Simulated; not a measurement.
# NbP2: structure and electronic properties

The task, for NbP2: relax cell and atoms, see whether it has a gap, which orbitals make up the states near it and how charge is shared and compare with the cell as listed.

Method: DFT PBE, scalar-relativistic, plane waves, PAW.

2 further runs of the same task are left out: 2 that didn't finish.

**1. The system as given**

Symmetry: C2/m, No. 12, monoclinic system. Conventional cell: a = 8.888 Å, b = 3.304 Å, c = 7.578 Å, α = 90.00°, β = 119.07°, γ = 90.00°. Nb (site symmetry m) is surrounded by 8 P at 2.59 to 2.64 Å. P (site symmetry m) has 5 Nb at 2.61 to 2.64 Å as nearest neighbours. Around P (site symmetry m) lie 1 P at 2.19 Å and 3 Nb at 2.59 Å.

As a file:

```
CELL_PARAMETERS angstrom
4.44400 -1.65186 0.00000
4.44400 1.65186 0.00000
-3.68224 0.00000 6.62289
ATOMIC_POSITIONS crystal
Nb 0.84015 0.84015 0.79883
Nb 0.15985 0.15985 0.20117
P 0.59729 0.59729 0.90152
P 0.40271 0.40271 0.09848
P 0.13268 0.13268 0.52639
P 0.86732 0.86732 0.47361
```

Source of the structure: the Materials Project (structure only).

**2. Quick check of gap, pressure and forces**

input.yaml reads:

```yaml
crystal:
  lattice:
    - [4.4440017392, -1.6518649596, 0.0]
    - [4.4440017392, 1.6518649596, 0.0]
    - [-3.6822424675, 0.0, 6.6228937678]
  atoms:
    - { symbol: Nb, position: [0.84014981, 0.84014981, 0.79883344] }
    - { symbol: Nb, position: [0.15985019, 0.15985019, 0.20116656] }
    - { symbol: P, position: [0.59729157, 0.59729157, 0.90151873] }
    - { symbol: P, position: [0.40270843, 0.40270843, 0.09848127] }
    - { symbol: P, position: [0.13267672, 0.13267672, 0.52639047] }
    - { symbol: P, position: [0.86732328, 0.86732328, 0.47360953] }
basis:
  ecutwfc: 420
kpoints:
  mp_grid: { grid: [6, 6, 4] }
hamiltonian:
  xc: pbe
scf:
  occupations: { method: gaussian, width: 0.1 }
output:
  forces: true
  stress: true
  eigenvalues: true
```

Command:

```
> dft run input.yaml --threads 1 --pin off --max-ram 2560MiB --backend cpu --events-out ev --progress --plain --runs-dir out
```

The log of the run (excerpt; [...] marks lines left out):

```text
Warning: RAYON_NUM_THREADS=1 ignored (pool sized by the plan → 1); use --threads N
[...]
Pseudopotentials: kind: paw
Pseudopotential: Nb, paw, valence charge 13, recommended cutoff 420 eV (normal), Nb.paw
Pseudopotential: P, paw, valence charge 5, recommended cutoff 420 eV (normal), P.paw
Functional definition: PBE
[...]
Crystal: 6 atoms, lattice volume = 97.236 Å³
Basis set: ecut = 420 eV, 1899 PW (Γ), exchange–correlation on 64×64×108 points (8 copies of the dense FFT grid, shifted against one another)
Bands: 29, of which v1, the nominal top of the filled ones, is band 23 counted from 1 (22 counted from 0)
Symmetry: 4 space group operations
Space group: C2/m (ITA 12), of the structure as read, at distance tolerance 4.6e-5 Å
[...]
SCF converged after 6 iterations
Free energy (F): -12131.635590 eV
[...]
E sigma→0 (E₀):  -12131.635040 eV
Entropy (-TS):   -0.001098 eV (-0.183 meV/atom)
Fermi energy:    12.739575 eV
[...]
--- Forces (eV/Å), atoms counted from 1 ---
  atom   1  Nb     0.00012151     0.00000000     0.03239856
  atom   2  Nb    -0.00012151     0.00000000    -0.03239856
  atom   3  P      0.01279395     0.00000000    -0.05236622
  atom   4  P     -0.01279395     0.00000000     0.05236622
  atom   5  P      0.24439988     0.00000000    -0.01210670
  atom   6  P     -0.24439988     0.00000000     0.01210670
[...]
--- Stress (GPa, compression-positive) ---
        0.026758       0.000000       0.189663
        0.000000      -1.416580       0.000000
        0.189663       0.000000      -0.787511
  P = ⅓ Tr σ = -0.7258 GPa (-7.258 kbar)
--- Band table (eV; the first three rows and the last of 47) ---
[...]
```

It took 9.4 s on 1 thread of Intel Xeon at 2.70GHz, shared host; peak memory 0.44 GiB.

Read-out: pressure -0.7 GPa, largest force 0.24 eV/Å, gap on this mesh none (metal). The gap decides the next run's mesh: 12×12×6 points.

[end of part 1 of 3]
